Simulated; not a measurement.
# Al2O3: energy over the lattice constants a and c

A grid of calculations on Al₂O₃ (R-3, No. 148; 10 atoms in the cell), to see where the energy is lowest and how it rises around there.

Program: an electronic-structure code. Level of theory: DFT LDA, scalar-relativistic, plane waves, PAW. These are calculated values, not measurements.

16 further runs of the same task are left out: 16 set aside as unsound or not needed. Runs told in other sessions of the task aren't counted.

## (1) Starting point

It takes space group R-3 (No. 148, trigonal). The conventional cell has a = 4.771 Å, b = 4.771 Å, c = 13.293 Å, α = 90.00°, β = 90.00°, γ = 120.00°. Al (site symmetry -3) is surrounded by 6 O at 1.90 Å. Around Al (site symmetry 3) lie 6 O at 1.82 to 1.99 Å. O (site symmetry 1) is surrounded by 4 Al at 1.82 to 1.99 Å.

As a file:

```cif
data_structure
_symmetry_space_group_name_H-M 'P 1'
_symmetry_Int_Tables_number 1
_cell_length_a 5.2174
_cell_length_b 5.2174
_cell_length_c 5.2174
_cell_angle_alpha 54.414
_cell_angle_beta 54.414
_cell_angle_gamma 54.414
_cell_volume 87.34
loop_
_atom_site_label
_atom_site_type_symbol
_atom_site_fract_x
_atom_site_fract_y
_atom_site_fract_z
_atom_site_occupancy
Al1 Al 0.00000 0.00000 0.00000 1
Al2 Al 0.50000 0.50000 0.50000 1
Al3 Al 0.69356 0.69356 0.69356 1
Al4 Al 0.30644 0.30644 0.30644 1
O1 O 0.39547 0.10873 0.72082 1
O2 O 0.89127 0.27918 0.60453 1
O3 O 0.27918 0.60453 0.89127 1
O4 O 0.72082 0.39547 0.10873 1
O5 O 0.10873 0.72082 0.39547 1
O6 O 0.60453 0.89127 0.27918 1
```

It goes back to an entry of the Materials Project, which need not be the stable form.

This cell was relaxed beforehand with the same method: volume 8.73 Å³/atom, gap on the mesh 6.18 eV.

## (2) Setting up the map

The energy is mapped over the lattice constants a and c of the conventional cell.

The axes are (1) lattice constant a (and b): 7 values from 4.628 to 4.914 Å; (2) lattice constant c: 7 values from 11.70 to 14.89 Å.

Nothing else is relaxed (fractional coordinates fixed). Energies count from the relaxed crystal. Points are written as (first, second).

Below, 8 of the grid's runs; all are launched alike.

## (3) The run at (4.819 Å, 14.89 Å)

input.yaml reads:

```yaml
crystal:
  lattice:
    - [2.40925, 1.3909811361, 4.9627333333]
    - [-2.40925, 1.3909811361, 4.9627333333]
    - [0.0, -2.781962272, 4.9627333334]
  atoms:
    - { symbol: Al, position: [0.0, 0.0, 0.0] }
    - { symbol: Al, position: [0.5, 0.5, 0.5] }
    - { symbol: Al, position: [0.6935566717, 0.6935566717, 0.6935566717] }
    - { symbol: Al, position: [0.3064433283, 0.3064433283, 0.3064433283] }
    - { symbol: O, position: [0.3954650873, 0.1087328696, 0.7208154607] }
    - { symbol: O, position: [0.8912671304, 0.2791845393, 0.6045349127] }
    - { symbol: O, position: [0.2791845393, 0.6045349127, 0.8912671304] }
    - { symbol: O, position: [0.7208154607, 0.3954650873, 0.1087328696] }
    - { symbol: O, position: [0.1087328696, 0.7208154607, 0.3954650873] }
    - { symbol: O, position: [0.6045349127, 0.8912671304, 0.2791845393] }
basis:
  ecutwfc: 520.0
kpoints:
  mp_grid: { grid: [6, 6, 6] }
hamiltonian:
  xc: lda
  pseudopotentials: { kind: paw, paw: { folder: soft_1 } }
scf:
  occupations: { method: gaussian, width: 0.05 }
output:
  forces: true
  stress: true
  eigenvalues: true
```

Run with:

```console
$ dft run input.yaml --threads 2 --pin off --max-ram 4096MiB --backend cpu --events-out ev --progress --plain --runs-dir out
```

Log, shortened:

```text
Warning: <dir> the record states the generating functional pbe (its physics header spells it `PBE`), which answers neither for hamiltonian.xc's functional nor for the lda family's — results may be inconsistent (PPs are generated against a specific XC)
[...]
Warning: RAYON_NUM_THREADS=2 ignored (pool sized by the plan → 2); use --threads N
[...]
Pseudopotentials: kind: paw
Pseudopotential: Al, paw, valence charge 3, recommended cutoff 420 eV (normal), <dir>
Pseudopotential: O, paw, valence charge 6, recommended cutoff 420 eV (normal), <dir>
Functional definition: SPW92
[...]
Crystal: 10 atoms, lattice volume = 99.787 Å³
Basis set: ecut = 520 eV, 2695 PW (Γ)
Bands: 34, of which v1, the nominal top of the filled ones, is band 24 counted from 1 (23 counted from 0)
Symmetry: 6 space group operations
Space group: R-3 (ITA 148), of the structure as read, at distance tolerance 4.6e-5 Å
k-points: 40 of 216
[...]
SCF iter   1: F=—  HF=-5400.691277 eV  |F-HF|=—  |Δ(HF+E_count)|=         —  Δρ=1.00e-1  dr2=1.05e1  ethr=3.10e-3  ⟨swp⟩=7.3  Hψ=6883  notcnv=0  defer=10
[...]
SCF iter   8: F=-5397.469075 eV  HF=-5397.469075 eV  |F-HF|=1.35e-10  |Δ(HF+E_count)|=   1.53e-8  Δρ=1.52e-6  dr2=1.60e-9  ethr=2.08e-10  ⟨swp⟩=11.4  Hψ=6583  notcnv=0
[...]
SCF converged after 8 iterations
Free energy (F): -5397.469075 eV
[...]
E sigma→0 (E₀):  -5397.469075 eV
Fermi energy:    7.693130 eV
[...]
--- Forces (eV/Å), atoms counted from 1 ---
  atom   1  Al    -0.00000000     0.00000000     0.00000000
  atom   2  Al     0.00000000     0.00000000     0.00000000
  atom   3  Al     0.00000000    -0.00000000    -0.39442193
  atom   4  Al    -0.00000000     0.00000000     0.39442193
  atom   5  O      0.28861158    -0.01874246    -1.23142663
  atom   6  O      0.16053723     0.24057373     1.23142663
  atom   7  O      0.12807434    -0.25931619     1.23142663
  atom   8  O     -0.12807434     0.25931619    -1.23142663
[...]
--- Stress (GPa, compression-positive) ---
      -11.961920      -0.000000      -0.000000
        0.000000     -11.961920      -0.000000
       -0.000000      -0.000000     -42.598282
  P = ⅓ Tr σ = -22.1740 GPa (-221.740 kbar)
--- Band table (eV; the first three rows and the last of 40) ---
[...]
```

Run time: 11 s. Hardware: 2 threads of Arm Neoverse N1, shared host; peak memory 0.43 GiB.

That is 163 meV/atom from the zero.

## (4) The run at (4.819 Å, 13.82 Å)

input.yaml: that of step 3 with these lines changed.

```diff
@@ -2,5 +2,5 @@
   lattice:
-    - [2.40925, 1.3909811361, 4.9627333333]
-    - [-2.40925, 1.3909811361, 4.9627333333]
-    - [0.0, -2.781962272, 4.9627333334]
+    - [2.40925, 1.3909811361, 4.6082666666]
+    - [-2.40925, 1.3909811361, 4.6082666666]
+    - [0.0, -2.781962272, 4.6082666667]
   atoms:
@@ -29 +29,5 @@
   eigenvalues: true
+  write_density: true
+  write_potential: true
+  elf: true
+  volumetric_format: npy
```

Run with:

```console
$ dft run input.yaml --threads 2 --pin off --max-ram 4096MiB --backend cpu --events-out ev --progress --plain --runs-dir out
```

Log:

```text
Warning: <dir> the record states the generating functional pbe (its physics header spells it `PBE`), which answers neither for hamiltonian.xc's functional nor for the lda family's — results may be inconsistent (PPs are generated against a specific XC)
Warning: <dir> the record states the generating functional pbe (its physics header spells it `PBE`), which answers neither for hamiltonian.xc's functional nor for the lda family's — results may be inconsistent (PPs are generated against a specific XC)
Warning: RAYON_NUM_THREADS=2 ignored (pool sized by the plan → 2); use --threads N
Engine: dft, aarch64-unknown-linux-gnu
[... 4 set-up lines as earlier in the session ...]
  exchange = slater_x
  correlation = pw_c
Crystal: 10 atoms, lattice volume = 92.660 Å³
Basis set: ecut = 520 eV, 2447 PW (Γ)
Bands: 34, of which v1, the nominal top of the filled ones, is band 24 counted from 1 (23 counted from 0)
[... 1 set-up line as earlier in the session ...]
Space group: R-3 (ITA 148), of the structure as read, at distance tolerance 4.5e-5 Å
k-points: 40 of 216
Non-local potential: Al, projectors of the file, l = 0: 2, l = 1: 2, l = 2: 1
Non-local potential: O, projectors of the file, l = 0: 2, l = 1: 2, l = 2: 1
PAW form: soft (Blöchl's): semilocal exchange-correlation on the pseudo side does not see the compensation charge
PAW frozen core: Al, regenerated for the run's functional, and the local potential with it (the file was generated under x = pbe(κ = 0.804, μ = 0.2195149727645171), c = pbe(β = 0.06672455060314922))
PAW frozen core: O, regenerated for the run's functional, and the local potential with it (the file was generated under x = pbe(κ = 0.804, μ = 0.2195149727645171), c = pbe(β = 0.06672455060314922))
PAW one-centre angular grid: Al, 110 points (default); XC on 64 Gauss nodes
PAW one-centre angular grid: O, 110 points (default); XC on 64 Gauss nodes
Initial density: superposition of atomic densities (chi_scale 0.1, normalization cell, long waves kept (reshape's long-wave potential 0.02 eV rms))
Initial wavefunctions: pseudopotential atomic-orbital guess
Functional: x = slater, c = lda
SCF iter   1: F=—  HF=-5402.361260 eV  |F-HF|=—  |Δ(HF+E_count)|=         —  Δρ=1.10e-1  dr2=1.12e1  ethr=3.10e-3  ⟨swp⟩=7.2  Hψ=6879  notcnv=0  defer=10
preconditioner: auto → Resta (q_TF=auto, 2.445 Å⁻¹)  ε∞=3.3  [insulator: Δε(μ)=6.601 eV  Ē_g=17.582 eV  σ=0.050 eV  W_gap=1.00  n_scr=20 (ndim 8)  ℏωp=26.7 eV  f_vac=0.000  D(μ)=0.00/eV (n_scr^D=0)  ε∞_Penn≈3.3]
SCF iter   2: F=—  HF=-5399.166227 eV  |F-HF|=—  |Δ(HF+E_count)|=    3.20e0  Δρ=4.03e-2  dr2=8.62e-1  ethr=3.10e-3  ⟨swp⟩=3.1  Hψ=3147  notcnv=0  defer=137
SCF iter   3: F=—  HF=-5398.915564 eV  |F-HF|=—  |Δ(HF+E_count)|=   2.51e-1  Δρ=1.89e-2  dr2=2.32e-1  ethr=1.80e-3  ⟨swp⟩=2.0  Hψ=1486  notcnv=0  defer=137
SCF iter   4: F=—  HF=-5398.843014 eV  |F-HF|=—  |Δ(HF+E_count)|=   7.26e-2  Δρ=1.59e-3  dr2=1.84e-3  ethr=4.83e-4  ⟨swp⟩=3.0  Hψ=2207  notcnv=0  defer=137
SCF iter   5: F=—  HF=-5398.843296 eV  |F-HF|=—  |Δ(HF+E_count)|=   2.82e-4  Δρ=4.04e-4  dr2=1.23e-4  ethr=3.84e-6  ⟨swp⟩=2.6  Hψ=2163  notcnv=0  defer=137
SCF iter   6: F=—  HF=-5398.843299 eV  |F-HF|=—  |Δ(HF+E_count)|=   2.74e-6  Δρ=9.42e-5  dr2=6.78e-6  ethr=2.56e-7  ⟨swp⟩=2.0  Hψ=1943  notcnv=0  defer=137
SCF iter   7: F=—  HF=-5398.843283 eV  |F-HF|=—  |Δ(HF+E_count)|=   1.58e-5  Δρ=1.84e-5  dr2=2.99e-7  ethr=1.41e-8  ⟨swp⟩=2.4  Hψ=2253  notcnv=0  defer=137
SCF iter   8: F=-5398.843283 eV  HF=-5398.843283 eV  |F-HF|=1.51e-10  |Δ(HF+E_count)|=   4.01e-8  Δρ=1.50e-6  dr2=1.43e-9  ethr=2.08e-10  ⟨swp⟩=17.8  Hψ=10533  notcnv=0
SCF 1 converged in 8 iterations: F = -5398.843283 eV  dr2 = 1.43e-9
SCF converged after 8 iterations
Free energy (F): -5398.843283 eV
Harris-Foulkes:  -5398.843283 eV  (|F-HF|=1.51e-10)
Internal energy: -5398.843283 eV  (E = F + TS)
E sigma→0 (E₀):  -5398.843283 eV
Fermi energy:    8.898228 eV
--- Per-component energies (eV) ---
  E_band       = -1.126082
  E_kinetic    = 1124.516750
  E_local      = -2167.633379  (includes V_loc(G=0)·N_el)
  E_nonlocal   = 365.118062
  E_hartree    = 817.176029
  E_xc         = -580.628713
  E_vxc        = -672.554335  (∫ρ·V_xc dr)
  E_paw        = -2693.846917  (= ΣΔE_a)
  E_vpaw       = -284.926302  (= ΣTr[D̂ρ^β])
  E_aug_tail   = 0.001306  (compensation charges beyond the density's cutoff)
  E_ewald      = -2264.350816
  E_core_change = 0.804395  (= ΣΔE_core)
  E_smearing   = -0.000000  (= −TS)
  E_closure    = 0.000000  (closes the sum)
  Σ components = -5398.843283   (vs F -5398.843283, Δ=0.00e0)
--- Forces (eV/Å), atoms counted from 1 ---
  atom   1  Al     0.00000000     0.00000000    -0.00000000
  atom   2  Al     0.00000000     0.00000000    -0.00000000
  atom   3  Al    -0.00000000    -0.00000000    -0.23277703
  atom   4  Al    -0.00000000     0.00000000     0.23277703
  atom   5  O      0.09522028     0.06722588    -0.48974173
  atom   6  O     -0.01060918     0.11607613     0.48974173
  atom   7  O      0.10582947    -0.04885024     0.48974173
  atom   8  O     -0.10582947     0.04885024    -0.48974173
  atom   9  O      0.01060918    -0.11607613    -0.48974173
  atom  10  O     -0.09522028    -0.06722588     0.48974173
  max |Σ_I F_I| component: 2.22e-16 eV/Å
--- Stress (GPa, compression-positive) ---
       -9.093722      -0.000000      -0.000000
        0.000000      -9.093722      -0.000000
       -0.000000      -0.000000     -17.783782
  P = ⅓ Tr σ = -11.9904 GPa (-119.904 kbar)
--- Band table (eV; the first three rows and the last of 40) ---
  k-point 0: bands = ["-12.5905", "-10.3847", "-9.9219", "-9.9219", "-9.9022", "-9.9022", "-0.4698", "0.7666", "1.1764", "1.1764", "1.4419", "1.7836", "1.7836", "3.0605", "3.3406", "4.7098", "4.7098", "5.0540", "5.0540", "5.4518", "5.4518", "5.8955", "6.1620", "6.1620", "11.6271", "14.8052", "16.2763", "17.0159", "17.0159", "17.6306", "17.6545", "18.1623", "18.1623", "18.5751"]
  k-point 1: bands = ["-12.4554", "-10.4008", "-10.1629", "-10.0785", "-9.8354", "-9.7931", "-0.3720", "0.5766", "0.9459", "1.1018", "1.6129", "2.1180", "2.2210", "3.4174", "3.7708", "4.3178", "4.5623", "4.9464", "5.0966", "5.1150", "5.2832", "5.7898", "5.9559", "6.1144", "12.2308", "15.2011", "15.7527", "16.5976", "17.0566", "17.2245", "17.7080", "18.1487", "18.5004", "18.8182"]
  k-point 2: bands = ["-12.0755", "-10.8160", "-10.2212", "-10.1817", "-9.8546", "-9.7824", "-0.1497", "0.2279", "1.1233", "1.2769", "1.6571", "2.6163", "3.0975", "3.6244", "3.8186", "3.9564", "4.4134", "4.4663", "4.8932", "5.0334", "5.2084", "5.5120", "5.8629", "5.9584", "13.4783", "15.1904", "15.5789", "15.7650", "16.8441", "17.0281", "17.5445", "17.9950", "18.2249", "18.6672"]
  k-point 39: bands = ["-12.2282", "-10.9650", "-9.9867", "-9.9867", "-9.8515", "-9.8515", "0.2659", "0.8883", "1.7062", "1.7062", "1.8520", "1.8520", "2.2336", "2.9626", "3.1630", "4.0605", "4.1623", "4.1623", "4.7014", "4.7014", "5.4581", "5.4581", "6.1146", "6.1146", "13.8678", "14.1246", "15.8617", "17.3751", "17.6527", "17.8842", "17.8842", "17.8955", "18.2834", "18.2834"]
```

It took 12 s on 2 threads of Arm Neoverse N1, shared host; peak memory 0.43 GiB.

The maps below are laid out on this run's own conventional cell (a, b, c = 4.818, 4.818, 13.825 Å).

Density in a lattice plane of the grid's cell (edges 4.82 and 13.82 Å, at 0.000 of the third edge), which holds Al and O.

Values in e/Å³, 12 rows by 6 columns:
```
0.11 0.13 0.08 0.74 7.49 0.67
0.02 0.04 0.11 0.11 0.12 0.04
0.10 0.57 7.37 1.09 0.08 0.14
0.06 0.20 0.34 0.25 0.34 0.27
0.20 0.21 0.08 0.40 7.52 1.37
0.04 0.15 0.11 0.05 0.11 0.15
0.20 1.37 7.52 0.40 0.08 0.21
0.06 0.27 0.34 0.25 0.34 0.20
0.10 0.14 0.08 1.09 7.37 0.57
0.02 0.04 0.12 0.11 0.11 0.04
0.11 0.67 7.49 0.74 0.08 0.13
0.04 0.20 0.32 0.24 0.32 0.20
```
Columns run along the first of these edges and rows up along the second, over one cell in 6 and 12 even steps from the bottom left corner. Atoms in the plane (fractional): Al at (0.00, 0.00), Al at (1.00, 0.50), Al at (1.00, 0.31), Al at (0.00, 0.69), O at (0.69, 0.59), O at (0.37, 0.74), O at (0.63, 0.26), O at (0.31, 0.41).

ELF in the same plane.

Values, 12 rows by 6 columns:
```
0.08 0.09 0.03 0.73 0.42 0.79
0.01 0.03 0.22 0.08 0.22 0.04
0.04 0.80 0.43 0.78 0.03 0.11
0.02 0.12 0.39 0.18 0.38 0.39
0.12 0.10 0.03 0.63 0.41 0.81
0.19 0.12 0.20 0.02 0.20 0.12
0.12 0.81 0.41 0.63 0.03 0.10
0.02 0.39 0.38 0.18 0.39 0.12
0.04 0.11 0.03 0.78 0.43 0.80
0.01 0.04 0.22 0.08 0.22 0.03
0.08 0.79 0.42 0.73 0.03 0.09
0.24 0.17 0.38 0.13 0.38 0.17
```
Columns run along the first of these edges and rows up along the second, over one cell in 6 and 12 even steps from the bottom left corner. Atoms in the plane (fractional): Al at (0.00, 0.00), Al at (1.00, 0.50), Al at (1.00, 0.31), Al at (0.00, 0.69), O at (0.69, 0.59), O at (0.37, 0.74), O at (0.63, 0.26), O at (0.31, 0.41).

Both are smooth fields of the valence electrons: close to the nuclei they are not physical.

Maxima of ELF outside the ion cores: 0.86 on the O–Al line, 0.7 Å from O; 0.84 in the shell around O, 0.6 Å from O.

Energy on the map's scale: 26 meV/atom.

## (5) The run at (4.866 Å, 14.89 Å)

input.yaml: that of step 4 with these lines changed.

```diff
@@ -2,5 +2,5 @@
   lattice:
-    - [2.40925, 1.3909811361, 4.6082666666]
-    - [-2.40925, 1.3909811361, 4.6082666666]
-    - [0.0, -2.781962272, 4.6082666667]
+    - [2.4331, 1.40475094, 4.9627333333]
+    - [-2.4331, 1.40475094, 4.9627333333]
+    - [0.0, -2.8095018799, 4.9627333334]
   atoms:
@@ -29,5 +29 @@
   eigenvalues: true
-  write_density: true
-  write_potential: true
-  elf: true
-  volumetric_format: npy
```

Run with:

```console
$ dft run input.yaml --threads 2 --pin off --max-ram 4096MiB --backend cpu --events-out ev --progress --plain --runs-dir out
```

Log, shortened:

```text
[...]
SCF converged after 8 iterations
Free energy (F): -5397.292348 eV
[...]
E sigma→0 (E₀):  -5397.292348 eV
Fermi energy:    7.372099 eV
[...]
--- Forces (eV/Å), atoms counted from 1 ---
  atom   1  Al     0.00000000     0.00000000    -0.00000000
  atom   2  Al     0.00000000     0.00000000     0.00000000
  atom   3  Al    -0.00000000    -0.00000000    -0.34898077
  atom   4  Al     0.00000000     0.00000000     0.34898077
  atom   5  O      0.30465927     0.04546754    -1.26947188
  atom   6  O      0.11295359     0.28657644     1.26947188
  atom   7  O      0.19170568    -0.24110890     1.26947188
  atom   8  O     -0.19170568     0.24110890    -1.26947188
[...]
--- Stress (GPa, compression-positive) ---
      -16.480155      -0.000000       0.000000
        0.000000     -16.480155      -0.000000
        0.000000      -0.000000     -42.356837
  P = ⅓ Tr σ = -25.1057 GPa (-251.057 kbar)
--- Band table (eV; the first three rows and the last of 40) ---
[...]
```

Run time: 10 s. Hardware: 2 threads of Arm Neoverse N1, shared host; peak memory 0.44 GiB.

Energy on the map's scale: 181 meV/atom.

## (6) The run at (4.771 Å, 13.82 Å)

input.yaml: that of step 5 with these lines changed.

```diff
@@ -2,5 +2,5 @@
   lattice:
-    - [2.4331, 1.40475094, 4.9627333333]
-    - [-2.4331, 1.40475094, 4.9627333333]
-    - [0.0, -2.8095018799, 4.9627333334]
+    - [2.3854043343, 1.3772138346, 4.6082666666]
+    - [-2.3854043343, 1.3772138346, 4.6082666666]
+    - [0.0, -2.754427669, 4.6082666667]
   atoms:
```

Run with:

```console
$ dft run input.yaml --threads 2 --pin off --max-ram 4096MiB --backend cpu --events-out ev --progress --plain --runs-dir out
```

Log, shortened:

```text
Warning: <dir> the record states the generating functional pbe (its physics header spells it `PBE`), which answers neither for hamiltonian.xc's functional nor for the lda family's — results may be inconsistent (PPs are generated against a specific XC)
[...]
Warning: RAYON_NUM_THREADS=2 ignored (pool sized by the plan → 2); use --threads N
[...]
[... 4 set-up lines as earlier in the session ...]
[...]
Crystal: 10 atoms, lattice volume = 90.835 Å³
Basis set: ecut = 520 eV, 2399 PW (Γ)
Bands: 34, of which v1, the nominal top of the filled ones, is band 24 counted from 1 (23 counted from 0)
[... 2 set-up lines as earlier in the session ...]
k-points: 40 of 216
[...]
SCF iter   1: F=—  HF=-5402.560757 eV  |F-HF|=—  |Δ(HF+E_count)|=         —  Δρ=1.13e-1  dr2=1.14e1  ethr=3.10e-3  ⟨swp⟩=7.2  Hψ=6933  notcnv=0  defer=4
[...]
SCF iter   8: F=-5398.914330 eV  HF=-5398.914330 eV  |F-HF|=8.09e-11  |Δ(HF+E_count)|=   3.15e-8  Δρ=1.44e-6  dr2=1.22e-9  ethr=2.08e-10  ⟨swp⟩=12.3  Hψ=6601  notcnv=0
[...]
SCF converged after 8 iterations
Free energy (F): -5398.914330 eV
[...]
E sigma→0 (E₀):  -5398.914330 eV
Fermi energy:    9.259828 eV
[...]
--- Forces (eV/Å), atoms counted from 1 ---
  atom   1  Al     0.00000000     0.00000000     0.00000000
  atom   2  Al     0.00000000     0.00000000    -0.00000000
  atom   3  Al     0.00000000    -0.00000000    -0.30240193
  atom   4  Al    -0.00000000     0.00000000     0.30240193
  atom   5  O      0.07574626    -0.00436690    -0.41821763
  atom   6  O      0.04165498     0.06341473     0.41821763
  atom   7  O      0.03409128    -0.06778163     0.41821763
  atom   8  O     -0.03409128     0.06778163    -0.41821763
[...]
--- Stress (GPa, compression-positive) ---
       -3.280783      -0.000000      -0.000000
        0.000000      -3.280783      -0.000000
       -0.000000      -0.000000     -16.716789
  P = ⅓ Tr σ = -7.7595 GPa (-77.595 kbar)
--- Band table (eV; the first three rows and the last of 40) ---
[...]
```

Wall time 10 s (2 threads of Arm Neoverse N1, shared host); peak memory 0.41 GiB.

On the map this point reads 19 meV/atom.

(Continued in part 2 of 2.)
